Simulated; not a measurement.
# YSb2: single points about a listed cell

A set of self-consistent runs on YSb2 under further strains and shifts, swapped elements, distortions that keep the symmetry, to map its energy surface near the listed cell.

Method: DFT PBEsol, scalar-relativistic, plane waves, PAW.

## 1. The system as given

The structure is orthorhombic, space group C222 (No. 21). The conventional cell has a = 3.603 Å, b = 6.370 Å, c = 7.516 Å, α = 90.00°, β = 90.00°, γ = 90.00°. Y (site symmetry 222) is surrounded by 4 Sb at 3.06 Å. Sb (site symmetry 2) has 2 Y at 3.06 Å and 2 Sb at 3.17 Å as nearest neighbours.

As a file:

```cif
data_structure
_symmetry_space_group_name_H-M 'C222'
_symmetry_Int_Tables_number 21
_cell_length_a 3.6025
_cell_length_b 6.3700
_cell_length_c 7.5165
_cell_angle_alpha 90.000
_cell_angle_beta 90.000
_cell_angle_gamma 90.000
_cell_volume 172.49
loop_
_atom_site_label
_atom_site_type_symbol
_atom_site_symmetry_multiplicity
_atom_site_Wyckoff_symbol
_atom_site_fract_x
_atom_site_fract_y
_atom_site_fract_z
_atom_site_occupancy
Y1 Y 2 a 0.00000 0.00000 0.00000 1
Sb1 Sb 4 k 0.75000 0.25000 0.67377 1
```

The structure comes from the Materials Project (structure only).

## 2. A distortion that keeps the symmetry

Against the listed cell: strain xx, yy, zz, yz, xz, xy = +4.0, -3.5, +0.9, +0.0, +0.0, +0.0 %; atoms moved by 0.06 Å root mean square, at most 0.07 Å.

input.yaml

```yaml
crystal:
  lattice:
    - [1.8729799343, -3.0722017687, 0.0]
    - [1.8729799343, 3.0722017687, 0.0]
    - [0.0, 0.0, 7.5866586897]
  atoms:
    - { symbol: "Y", position: [0.0, 0.0, 0.0] }
    - { symbol: Sb, position: [0.5, 0.0, 0.6835415093] }
    - { symbol: Sb, position: [0.0, 0.5, 0.3164584907] }
basis:
  ecutwfc: 420
kpoints:
  mp_grid: { grid: [14, 14, 6] }
hamiltonian:
  xc: pbesol
scf:
  occupations: { method: gaussian, width: 0.1 }
output:
  forces: true
  stress: true
  eigenvalues: true
```

On the command line:

```sh
dft run input.yaml --threads 1 --pin off --max-ram 1331MiB --backend cpu --events-out ev --progress --plain --runs-dir out
```

Standard output (excerpt; [...] marks lines left out):

```text
Warning: RAYON_NUM_THREADS=1 ignored (pool sized by the plan → 1); use --threads N
[...]
Pseudopotentials: kind: paw
Pseudopotential: Y, paw, valence charge 11, recommended cutoff 420 eV (normal), Y.paw
Pseudopotential: Sb, paw, valence charge 15, recommended cutoff 420 eV (normal), Sb.paw
Functional definition: PBEsol
[...]
Crystal: 3 atoms, lattice volume = 87.310 Å³
Basis set: ecut = 420 eV, 1685 PW (Γ), exchange–correlation on 50×50×108 points (8 copies of the dense FFT grid, shifted against one another)
Bands: 25, of which v1, the nominal top of the filled ones, is band 21 counted from 1 (20 counted from 0)
Symmetry: 4 space group operations
Space group: C222 (ITA 21), of the structure as read, at distance tolerance 4.4e-5 Å
k-points: 228 of 1176 (time reversal used)
[...]
SCF iter   1: F=—  HF=-16611.920273 eV  |F-HF|=—  |Δ(HF+E_count)|=         —  Δρ=4.12e-3  dr2=7.18e-2  ethr=1.77e-3  ⟨swp⟩=6.0  Hψ=25226  notcnv=0
[...]
SCF iter   7: F=-16611.910396 eV  HF=-16611.910396 eV  |F-HF|=5.59e-9  |Δ(HF+E_count)|=   3.80e-8  Δρ=4.41e-6  dr2=2.38e-8  ethr=2.44e-10  ⟨swp⟩=7.2  Hψ=26643  notcnv=0
[...]
SCF converged after 7 iterations
Free energy (F): -16611.910396 eV
[...]
E sigma→0 (E₀):  -16611.904464 eV
Entropy (-TS):   -0.011864 eV (-3.955 meV/atom)
Fermi energy:    10.184680 eV
[...]
--- Forces (eV/Å), atoms counted from 1 ---
  atom   1  Y      0.00000000     0.00000000     0.00000000
  atom   2  Sb     0.00000000     0.00000000    -0.44347648
  atom   3  Sb     0.00000000     0.00000000     0.44347648
[...]
--- Stress (GPa, compression-positive) ---
       -4.366479       0.000000       0.000000
        0.000000      -1.073628       0.000000
        0.000000       0.000000      -0.465613
  P = ⅓ Tr σ = -1.9686 GPa (-19.686 kbar)
--- Band table (eV; the first three rows and the last of 228) ---
  k-point 0: bands = ["-32.1758", "-18.6164", "-18.6161", "-18.5985", "-18.5978", "-18.5731", "-18.5386", "-18.5349", "-18.5302", "-18.5237", "-18.5185", "-12.3456", "-12.0636", "-12.0106", "-0.9670", "0.8641", "5.3761", "9.7627", "10.7071", "11.8926", "12.0152", "12.1888", "12.2843", [...]
[...]
```

Wall time 70 s (1 thread of an x86-64 CPU, shared host); peak memory 0.64 GiB.

## 3. One element swapped, cell strained: Sb → P, first probe

What differs from the listed cell: P takes all sites of Sb, and lengths are scaled by 0.918 as a first guess of the size; strain xx, yy, zz, yz, xz, xy = -0.8, -1.2, -10.0, +0.0, +0.0, +0.0 %; atoms moved by 0.25 Å root mean square, at most 0.31 Å.

input.yaml

```yaml
crystal:
  lattice:
    - [1.6410247898, -2.8873683249, 0.0]
    - [1.6410247898, 2.8873683249, 0.0]
    - [0.0, 0.0, 6.2099551993]
  atoms:
    - { symbol: "Y", position: [0.0, 0.0, 0.0] }
    - { symbol: P, position: [0.5, 0.0, 0.7145004555] }
    - { symbol: P, position: [0.0, 0.5, 0.2854995445] }
basis:
  ecutwfc: 420
kpoints:
  mp_grid: { grid: [6, 6, 4] }
hamiltonian:
  xc: pbesol
scf:
  occupations: { method: gaussian, width: 0.1 }
output:
  forces: true
  stress: true
  eigenvalues: true
```

On the command line:

```sh
dft run input.yaml --threads 1 --pin off --max-ram 1331MiB --backend cpu --events-out ev --progress --plain --runs-dir out
```

Standard output (excerpt; [...] marks lines left out):

```text
Warning: RAYON_NUM_THREADS=1 ignored (pool sized by the plan → 1); use --threads N
[...]
Pseudopotentials: kind: paw
Pseudopotential: Y, paw, valence charge 11, recommended cutoff 420 eV (normal), Y.paw
Pseudopotential: P, paw, valence charge 5, recommended cutoff 420 eV (normal), P.paw
Functional definition: PBEsol
[...]
Crystal: 3 atoms, lattice volume = 58.849 Å³
Basis set: ecut = 420 eV, 1169 PW (Γ), exchange–correlation on 48×48×90 points (8 copies of the dense FFT grid, shifted against one another)
Bands: 15, of which v1, the nominal top of the filled ones, is band 11 counted from 1 (10 counted from 0)
Symmetry: 4 space group operations
Space group: C222 (ITA 21), of the structure as read, at distance tolerance 3.9e-5 Å
k-points: 39 of 144 (time reversal used)
[...]
SCF iter   1: F=—  HF=-5273.767050 eV  |F-HF|=—  |Δ(HF+E_count)|=         —  Δρ=6.82e-3  dr2=4.37e-2  ethr=1.77e-3  ⟨swp⟩=6.3  Hψ=3759  notcnv=0
[...]
SCF iter   6: F=-5273.756996 eV  HF=-5273.756996 eV  |F-HF|=2.41e-8  |Δ(HF+E_count)|=   6.54e-8  Δρ=7.01e-6  dr2=6.27e-8  ethr=4.76e-10  ⟨swp⟩=6.3  Hψ=3176  notcnv=0
[...]
SCF converged after 6 iterations
Free energy (F): -5273.756996 eV
[...]
E sigma→0 (E₀):  -5273.751723 eV
Entropy (-TS):   -0.010545 eV (-3.515 meV/atom)
Fermi energy:    9.174862 eV
[...]
--- Forces (eV/Å), atoms counted from 1 ---
  atom   1  Y      0.00000000     0.00000000     0.00000000
  atom   2  P      0.00000000     0.00000000    -3.88197882
  atom   3  P     -0.00000000    -0.00000000     3.88197882
[...]
--- Stress (GPa, compression-positive) ---
        3.565814      -0.000000      -0.000000
       -0.000000      24.449936      -0.000000
       -0.000000      -0.000000      23.455523
  P = ⅓ Tr σ = 17.1571 GPa (171.571 kbar)
--- Band table (eV; the first three rows and the last of 39) ---
  k-point 0: bands = ["-31.4528", "-12.1776", "-11.2829", "-11.1755", "-2.2540", "0.3488", "4.6557", "9.5761", "9.6773", "10.1946", "10.5185", "11.2391", "11.5674", "12.2837", "12.8218"]
[...]
```

It took 7 s on 1 thread of an x86-64 CPU, shared host; peak memory 0.37 GiB.

## 4. One element swapped, cell strained: Sb → P

input.yaml: that of step 3 with these lines changed.

```diff
@@ -12,3 +12,3 @@
 kpoints:
-  mp_grid: { grid: [6, 6, 4] }
+  mp_grid: { grid: [14, 14, 8] }
 hamiltonian:
@@ -21 +21,2 @@
   eigenvalues: true
+  populations: true
```

On the command line:

```sh
dft run input.yaml --threads 1 --pin off --max-ram 1331MiB --backend cpu --events-out ev --progress --plain --runs-dir out
```

Standard output (excerpt; [...] marks lines left out):

```text
Warning: RAYON_NUM_THREADS=1 ignored (pool sized by the plan → 1); use --threads N
[...]
Pseudopotentials: kind: paw
Pseudopotential: Y, paw, valence charge 11, recommended cutoff 420 eV (normal), Y.paw
Pseudopotential: P, paw, valence charge 5, recommended cutoff 420 eV (normal), P.paw
Functional definition: PBEsol
[...]
Crystal: 3 atoms, lattice volume = 58.849 Å³
Basis set: ecut = 420 eV, 1169 PW (Γ), exchange–correlation on 48×48×90 points (8 copies of the dense FFT grid, shifted against one another)
Bands: 15, of which v1, the nominal top of the filled ones, is band 11 counted from 1 (10 counted from 0)
Symmetry: 4 space group operations
Space group: C222 (ITA 21), of the structure as read, at distance tolerance 3.9e-5 Å
k-points: 285 of 1568 (time reversal used)
[...]
SCF converged after 6 iterations
Free energy (F): -5273.738109 eV
[...]
E sigma→0 (E₀):  -5273.732080 eV
Entropy (-TS):   -0.012057 eV (-4.019 meV/atom)
Fermi energy:    9.254135 eV
[...]
--- Forces (eV/Å), atoms counted from 1 ---
  atom   1  Y      0.00000000     0.00000000     0.00000000
  atom   2  P      0.00000000     0.00000000    -3.90531870
  atom   3  P     -0.00000000    -0.00000000     3.90531870
[...]
--- Stress (GPa, compression-positive) ---
        2.914459      -0.000000      -0.000000
       -0.000000      25.206318      -0.000000
       -0.000000      -0.000000      23.391336
  P = ⅓ Tr σ = 17.1707 GPa (171.707 kbar)
--- Band table (eV; the first three rows and the last of 285) ---
  k-point 0: bands = ["-31.4346", "-12.1511", "-11.2732", "-11.1617", "-2.2511", "0.3533", "4.6543", "9.5923", "9.6797", "10.2059", "10.5299", "11.2369", "11.5676", "12.2769", "12.8188"]
[...]
--- Löwdin populations: 3 sites ---
  site symbol       q [e]
     0      Y     11.1447
     1      P      4.8665
     2      P      4.8665
  spilling = 0.005820 (of n_electrons = 21.000000)
```

Wall time 59 s (1 thread of an x86-64 CPU, shared host); peak memory 0.56 GiB.

Site by site:

```csv
atom,Löwdin electrons
Y1,11.14
P2,4.87
P3,4.87
```

## 5. A distortion of lower symmetry

Against the listed cell: strain xx, yy, zz, yz, xz, xy = +6.9, -2.5, +6.1, +0.0, +2.4, +0.0 %; atoms moved by 0.06 Å root mean square, at most 0.07 Å.

input.yaml

```yaml
crystal:
  lattice:
    - [1.926008852, -3.1050392734, 0.0426717073]
    - [1.926008852, 3.1050392734, 0.0426717073]
    - [0.1780648189, 0.0, 7.9713508566]
  atoms:
    - { symbol: "Y", position: [0.0047864007, -0.0047864007, 0.0] }
    - { symbol: Sb, position: [0.4908818665, -0.0043317328, 0.6652297278] }
    - { symbol: Sb, position: [0.0043317328, 0.5091181335, 0.3347702722] }
basis:
  ecutwfc: 420
kpoints:
  mp_grid: { grid: [14, 14, 6] }
hamiltonian:
  xc: pbesol
scf:
  occupations: { method: gaussian, width: 0.1 }
output:
  forces: true
  stress: true
  eigenvalues: true
  populations: true
```

On the command line:

```sh
dft run input.yaml --threads 1 --pin off --max-ram 1331MiB --backend cpu --events-out ev --progress --plain --runs-dir out
```

Standard output (excerpt; [...] marks lines left out):

```text
Warning: RAYON_NUM_THREADS=1 ignored (pool sized by the plan → 1); use --threads N
[...]
Pseudopotentials: kind: paw
Pseudopotential: Y, paw, valence charge 11, recommended cutoff 420 eV (normal), Y.paw
Pseudopotential: Sb, paw, valence charge 15, recommended cutoff 420 eV (normal), Sb.paw
Functional definition: PBEsol
[...]
Crystal: 3 atoms, lattice volume = 95.295 Å³
Basis set: ecut = 420 eV, 1845 PW (Γ), exchange–correlation on 50×50×108 points (8 copies of the dense FFT grid, shifted against one another)
Bands: 25, of which v1, the nominal top of the filled ones, is band 21 counted from 1 (20 counted from 0)
Symmetry: 2 space group operations
Space group: C2 (ITA 5), of the structure as read, at distance tolerance 4.6e-5 Å
k-points: 324 of 1176 (time reversal used)
[...]
SCF iter   1: F=—  HF=-16611.616737 eV  |F-HF|=—  |Δ(HF+E_count)|=         —  Δρ=3.40e-3  dr2=5.34e-2  ethr=1.77e-3  ⟨swp⟩=6.0  Hψ=34925  notcnv=0
[...]
SCF iter   7: F=-16611.610015 eV  HF=-16611.610015 eV  |F-HF|=5.41e-9  |Δ(HF+E_count)|=   5.06e-9  Δρ=2.97e-6  dr2=1.58e-8  ethr=2.44e-10  ⟨swp⟩=7.0  Hψ=32632  notcnv=0
[...]
SCF converged after 7 iterations
Free energy (F): -16611.610015 eV
[...]
E sigma→0 (E₀):  -16611.604068 eV
Entropy (-TS):   -0.011894 eV (-3.965 meV/atom)
Fermi energy:    9.187850 eV
[...]
--- Forces (eV/Å), atoms counted from 1 ---
  atom   1  Y      0.00000000     0.18532713    -0.00000000
  atom   2  Sb     0.00761708    -0.09266266     0.44785558
  atom   3  Sb    -0.00761708    -0.09266266    -0.44785558
[...]
--- Stress (GPa, compression-positive) ---
       -6.138195      -0.000000      -0.605443
       -0.000000      -5.469209       0.000000
       -0.605443       0.000000      -9.087236
  P = ⅓ Tr σ = -6.8982 GPa (-68.982 kbar)
--- Band table (eV; the first three rows and the last of 324) ---
[... band rows left out ...]
[...]
--- Löwdin populations: 3 sites ---
  site symbol       q [e]
     0      Y     10.7861
     1     Sb     15.0353
     2     Sb     15.0353
  spilling = 0.003495 (of n_electrons = 41.000000)
```

It took 2.1 min on 1 thread of an x86-64 CPU, shared host; peak memory 0.81 GiB.

By site:

```csv
atom,Löwdin electrons
Y1,10.79
Sb2,15.04
Sb3,15.04
```

Sizes of the forces (eV/Å): Y1 0.19, Sb2 0.46, Sb3 0.46.

## 6. All points side by side

```
step                                        case  energy (meV/atom)  pressure (GPa)  largest force (eV/Å)  gap on the mesh (eV)
   2        a distortion that keeps the symmetry               +0.0            -2.0                  0.44                  0.00
   4  one element swapped, cell strained: Sb → P                n/a            17.2                  3.91                  0.00
   5              a distortion of lower symmetry             +100.1            -6.9                  0.46                  0.00
```

Energies are counted from step 2, with the smearing taken to zero. Other atoms or functionals have another zero of energy (n/a). A gap of 0.00 means none on the mesh at this level.

In words: Among the distorted cells of the listed formula and level the largest force, 0.46 eV/Å, comes in step 5, shared by 2 atoms. The distorted cells of the listed formula and level show no gap on the mesh. Spin-orbit coupling is left out for Sb.
